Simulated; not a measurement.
# MoSe2: the cost of one run

Program: an electronic-structure code. These are calculated values, not measurements.

7 further runs of the same task are left out: 7 set aside as unsound or not needed. Runs told in other sessions of the task aren't counted.

**1. The system as given**

The structure is hexagonal, space group P-6m2 (No. 187). Conventional cell: a = 3.282 Å, b = 3.282 Å, c = 32.683 Å, α = 90.00°, β = 90.00°, γ = 120.00°. Se (site symmetry 3m) is surrounded by 3 Mo at 2.53 Å. Mo (site symmetry -6m2) has 6 Se at 2.53 Å in its first shell of neighbours.

Structure file:

```cif
data_structure
_symmetry_space_group_name_H-M 'P-6m2'
_symmetry_Int_Tables_number 187
_cell_length_a 3.2822
_cell_length_b 3.2822
_cell_length_c 32.6832
_cell_angle_alpha 90.000
_cell_angle_beta 90.000
_cell_angle_gamma 120.000
_cell_volume 304.92
loop_
_atom_site_label
_atom_site_type_symbol
_atom_site_symmetry_multiplicity
_atom_site_Wyckoff_symbol
_atom_site_fract_x
_atom_site_fract_y
_atom_site_fract_z
_atom_site_occupancy
Se1 Se 2 h 0.33333 0.66667 0.94875 1
Mo1 Mo 1 a 0.00000 0.00000 0.00000 1
```

This is the layer as relaxed in an earlier run (-15897.2571 eV a cell), gap on the mesh 1.56 eV, ionisation potential 5.28 eV, electron affinity 3.72 eV.

**2. The same atoms with PBE+D3(BJ) with spin-orbit coupling**

Along c the cell is not periodic, so the sheet has no images above or below.

File input.yaml:

```yaml
crystal:
  lattice:
    - [3.2822130499, 0.0, 0.0]
    - [-1.641106525, 2.8424798818, 0.0]
    - [0.0, 0.0, 32.6831869131]
  atoms:
    - { symbol: Se, position: [0.3333333333, 0.6666666667, 0.4487373072] }
    - { symbol: Mo, position: [0.0, 0.0, 0.4999882146] }
    - { symbol: Se, position: [0.3333333333, 0.6666666667, 0.5512411454] }
  periodic: [true, true, false]
basis:
  ecutwfc: 420
kpoints:
  mp_grid: { grid: [12, 12, 1] }
  band_path:
    path:
      - [0, 0, 0]
      - [0.5, 0, 0]
      - [0.3333333333333, 0.3333333333333, 0]
      - [0, 0, 0]
    npoints: 16
hamiltonian:
  xc: pbe
  dispersion: d3bj
scf:
  occupations: { method: gaussian, width: 0.02 }
output:
  forces: true
  stress: true
  eigenvalues: true
  populations: true
magnetization:
  noncollinear: true
  spin_orbit: true
```

Run with:

```bash
$ dft run input.yaml --threads 4 --pin off --max-ram 10240MiB --backend cpu --events-out ev --progress --plain --runs-dir out
```

**Question.** How long does this run take on 4 threads of AMD EPYC 9R45 (Zen 5), shared host, and how much memory does it need?

About 17 s, with a peak of 1.8 GiB.
